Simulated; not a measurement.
# (BeO)4 ring (Be4O4): a spread of methods and bases

Aim: run (BeO)4 ring (Be4O4) under a spread of inputs, and see what each costs and gives.

Computed with an electronic-structure code, Gaussian basis. Level: the settings change from run to run.

### Step 1. The molecule

An earlier PBE-D4/def2-SVP relaxation fixed the geometry.

8 atoms, charge 0, spin multiplicity 1.

Atoms are counted from 1 here; the program's logs count them from 0.

Bond lengths: Be1–O2 1.456 Å, Be1–O8 1.456 Å, O2–Be3 1.456 Å, Be3–O4 1.456 Å, O4–Be5 1.456 Å, Be5–O6 1.456 Å, O6–Be7 1.456 Å, Be7–O8 1.456 Å. Angles: O2–Be1–O8 158.0°, Be1–O2–Be3 112.0°, O2–Be3–O4 158.0°, Be3–O4–Be5 112.0°, O4–Be5–O6 158.0°, Be5–O6–Be7 112.0°, O6–Be7–O8 158.0°, Be1–O8–Be7 112.0°.

As a file:

```
Be    0.9911   -0.9440    1.0196
O    -0.3213   -1.5008    1.3154
Be   -1.3747   -0.8484    0.5509
O    -1.9810    0.0798   -0.3927
Be   -0.9911    0.9440   -1.0196
O     0.3212    1.5012   -1.3150
Be    1.3747    0.8484   -0.5509
O     1.9811   -0.0803    0.3922
```

### Step 2. SVWN5/def2-mTZVP

in.yaml reads:

```yaml
crystal:
  periodic: [false, false, false]
  atoms:
    - {symbol: Be, position_ang: [0.991094, -0.944008, 1.019629]}
    - {symbol: O, position_ang: [-0.321258, -1.500794, 1.315429]}
    - {symbol: Be, position_ang: [-1.374684, -0.848425, 0.550912]}
    - {symbol: O, position_ang: [-1.981006, 0.079839, -0.392715]}
    - {symbol: Be, position_ang: [-0.991098, 0.944019, -1.019620]}
    - {symbol: O, position_ang: [0.321180, 1.501216, -1.314959]}
    - {symbol: Be, position_ang: [1.374698, 0.848425, -0.550931]}
    - {symbol: O, position_ang: [1.981074, -0.080261, 0.392245]}
basis:
  gaussian: {orbitals: def2-mTZVP}
hamiltonian: {xc: {name: SVWN5}}
scf: {omitted_lower_state_checks: [starts]}
```

On the command line:

```sh
> dft run in.yaml --threads 4 --pin off --events-out ev --progress --plain --max-ram 3916MiB
```

Standard output:

```text
Functional definition: SVWN5
  name "SVWN5"
  cite "Dirac, Proc. Camb. Phil. Soc. 26, 376 (1930) doi:10.1017/S0305004100016108"
  cite "Slater, Phys. Rev. 81, 385 (1951) doi:10.1103/PhysRev.81.385"
  cite "Vosko, Wilk & Nusair, Can. J. Phys. 58, 1200 (1980) doi:10.1139/p80-159"
  exchange = slater_x
  correlation = vwn5_c
these checks for a lower state are left out or cut short: starts
1096 factors; their error is unknown
mean field evaluation 1: about -9699.2762 eV, gradient 1.4e2 eV
mean field evaluation 2: about -9493.1141 eV, gradient 3.1e2 eV
mean field evaluation 4: about -9729.6725 eV, gradient 3.4e0 eV
mean field evaluation 8: about -9729.7133 eV, gradient 2.5e-1 eV
mean field evaluation 16: about -9729.7070 eV, gradient 5.4e-5 eV
mean field -9729.70695157 eV, -357.5601354381 hartree, gradient 5.4e-5 eV, S^2 0.000000; 0 other end points of the search recorded, 0 dependent functions left out
reference -9729.70701916 eV, -357.5601379217 hartree; 24, 24 occupied and 116, 116 virtual orbitals, 1096 factors
Total energy: -9729.70701916 eV, -357.5601379217 hartree
Checks for a lower state left out: starts
```

Run time: 0.4 s. Hardware: 4 threads of AMD EPYC 9R45, shared host.

### Step 3. RPA/6-31G*

Options: unrestricted orbitals, correlated electrons set to outside_noble_gas.

in.yaml: that of step 2 with these lines changed.

```diff
@@ -12,4 +12,6 @@
 basis:
-  gaussian: {orbitals: def2-mTZVP}
-hamiltonian: {xc: {name: SVWN5}}
+  gaussian: {orbitals: "6-31G*"}
+magnetization: {spin_polarized: true, initial_magnetization: 0}
+hamiltonian: {xc: {name: PBE0}}
+correlation: {method: rpa, electrons: outside_noble_gas}
 scf: {omitted_lower_state_checks: [starts]}
```

The command is unchanged.

Standard output:

```text
Functional definition: PBE0
  name "PBE0"
  cite "Adamo & Barone, J. Chem. Phys. 110, 6158 (1999) doi:10.1063/1.478522"
  cite "Perdew, Burke & Ernzerhof, Phys. Rev. Lett. 77, 3865 (1996) doi:10.1103/PhysRevLett.77.3865"
  parent pbe
  parameter a = 0.25
  parameter kappa = 0.804
  parameter beta = 0.06672455060314922
  exchange = (1 - a)*pbe_x(kappa = kappa, mu = beta*pi^2/3) + a*exact_x
  correlation = pbe_c(beta = beta)
these checks for a lower state are left out or cut short: starts
1056 factors; integrals over basis functions are off by at most 6.5e-4 eV
mean field evaluation 1: about -9775.2207 eV, gradient 7.4e1 eV
mean field evaluation 2: about -9775.4881 eV, gradient 7.4e1 eV
mean field evaluation 4: about -9794.3418 eV, gradient 5.3e0 eV
mean field evaluation 8: about -9794.4926 eV, gradient 1.8e-2 eV
mean field evaluation 16: about -9794.4926 eV, gradient 7.5e-6 eV
mean field -9794.49264309 eV, -359.9409656880 hartree, gradient 7.5e-6 eV, S^2 0.000000; 0 other end points of the search recorded, 0 dependent functions left out
8 core orbitals not correlated: weight in the atoms' cores, before any rotation towards them, 1.000 or more for the frozen orbitals, at most 0.000 for the correlated occupied ones
reference -9754.52422556 eV, -358.4721534354 hartree; 16, 16 occupied and 96, 96 virtual orbitals, 1056 factors
Total energy: -9785.81704475 eV, -359.6221433297 hartree
Checks for a lower state left out: starts
```

It took 1.2 s on 4 threads of AMD EPYC 9R45, shared host.

⟨S²⟩ 0.000.

### Step 4. rPW86-PBE/6-31G

Set apart from the defaults: D3(BJ) with three-body dispersion, high accuracy.

in.yaml: that of step 3 with these lines changed.

```diff
@@ -12,6 +12,5 @@
 basis:
-  gaussian: {orbitals: "6-31G*"}
-magnetization: {spin_polarized: true, initial_magnetization: 0}
-hamiltonian: {xc: {name: PBE0}}
-correlation: {method: rpa, electrons: outside_noble_gas}
+  gaussian: {orbitals: 6-31G}
+hamiltonian: {xc: {name: rPW86-PBE}, dispersion: d3bjatm}
+accuracy: high
 scf: {omitted_lower_state_checks: [starts]}
```

Launched as before.

Standard output:

```text
Functional definition: rPW86-PBE
  name "rPW86-PBE"
  cite "Murray, Lee & Langreth, J. Chem. Theory Comput. 5, 2754 (2009) doi:10.1021/ct900365q"
  cite "Perdew, Burke & Ernzerhof, Phys. Rev. Lett. 77, 3865 (1996) doi:10.1103/PhysRevLett.77.3865"
  parent pbe
  exchange = rpw86_x
  correlation = pbe_c
these checks for a lower state are left out or cut short: starts
1711 factors; integrals over basis functions are off by at most 3.1e-9 eV
mean field evaluation 1: about -9793.2745 eV, gradient 1.3e2 eV
mean field evaluation 2: about -9596.2406 eV, gradient 2.9e2 eV
mean field evaluation 4: about -9823.4475 eV, gradient 1.3e0 eV
mean field evaluation 8: about -9823.4509 eV, gradient 2.2e-1 eV
mean field evaluation 16: about -9823.4509 eV, gradient 6.1e-6 eV
mean field -9823.45094973 eV, -361.0051638282 hartree, gradient 1.3e-8 eV, S^2 0.000000; 0 other end points of the search recorded, 0 dependent functions left out
reference -9823.45096257 eV, -361.0051643002 hartree; 24, 24 occupied and 48, 48 virtual orbitals, 1711 factors
Total energy: -9823.67416729 eV, -361.0133669223 hartree
Checks for a lower state left out: starts
```

Wall time 2.4 s (4 threads of AMD EPYC 9R45, shared host).

### Step 5. B2GP-PLYP/cc-pVDZ

Set apart from the defaults: charge -1, multiplicity 2.

in.yaml: that of step 4 with these lines changed.

```diff
@@ -12,5 +12,6 @@
 basis:
-  gaussian: {orbitals: 6-31G}
-hamiltonian: {xc: {name: rPW86-PBE}, dispersion: d3bjatm}
-accuracy: high
+  gaussian: {orbitals: cc-pVDZ}
+total_charge: -1
+magnetization: {spin_polarized: true, initial_magnetization: 1}
+hamiltonian: {xc: {name: B2GP-PLYP}}
 scf: {omitted_lower_state_checks: [starts]}
```

Same command.

Standard output:

```text
Functional definition: B2GP-PLYP
  name "B2GP-PLYP"
  cite "Karton, Tarnopolsky, Lamère, Schatz & Martin, J. Phys. Chem. A 112, 12868 (2008) doi:10.1021/jp801805p"
  cite "Becke, Phys. Rev. A 38, 3098 (1988) doi:10.1103/PhysRevA.38.3098"
  cite "Lee, Yang & Parr, Phys. Rev. B 37, 785 (1988) doi:10.1103/PhysRevB.37.785"
  parameter a = 0.65
  parameter c = 0.36
  exchange = (1 - a)*b88_x + a*exact_x
  correlation = (1 - c)*lyp_c + c*(mp2_os + mp2_ss)
these checks for a lower state are left out or cut short: starts
1028 factors; integrals over basis functions are off by at most 3.5e-4 eV
mean field evaluation 1: about -9777.0900 eV, gradient 4.2e1 eV
mean field evaluation 2: about -9777.2214 eV, gradient 4.3e1 eV
mean field evaluation 4: about -9784.4706 eV, gradient 1.7e0 eV
mean field evaluation 8: about -9784.5264 eV, gradient 2.1e-1 eV
mean field evaluation 16: about -9784.5282 eV, gradient 1.8e-4 eV
mean field -9784.52819712 eV, -359.5747790527 hartree, gradient 1.6e-6 eV, S^2 0.752579; 0 other end points of the search recorded, 0 dependent functions left out
4 core orbitals not correlated: weight in the atoms' cores, before any rotation towards them, 1.000 or more for the frozen orbitals, at most 0.000 for the correlated occupied ones
reference -9784.52831906 eV, -359.5747835338 hartree; 21, 20 occupied and 87, 88 virtual orbitals, 1028 factors
second order -29.37269070 eV of doubles, -0.00000000 eV of singles
Total energy: -9795.10248771 eV, -359.9633770643 hartree
Checks for a lower state left out: starts
```

Run time: 1.4 s. Hardware: 4 threads of AMD EPYC 9R45, shared host.

⟨S²⟩ 0.753.

### Step 6. All runs side by side

```
            level  charge  multiplicity  geometry  functions  energy (eV)   time
 SVWN5/def2-mTZVP       0             1   relaxed        140    -9729.707  0.4 s
       RPA/6-31G*       0             1   relaxed        120    -9785.817  1.2 s
  rPW86-PBE/6-31G       0             1   relaxed         72    -9823.674  2.4 s
B2GP-PLYP/cc-pVDZ      -1             2   relaxed        112    -9795.102  1.4 s
```

### Step 7. Summary of results

```
                                         quantity                    value
                                             runs                        4
                                         quickest  SVWN5/def2-mTZVP, 0.4 s
                                          slowest   rPW86-PBE/6-31G, 2.4 s
spread of total energies, same state and geometry                  94.0 eV
```

rPW86-PBE/6-31G took 6 times as long as SVWN5/def2-mTZVP. The jobs differ in tasks and options as well as level. Total energies at one charge and spin differ by 94 eV between levels, so only differences within one level mean anything.
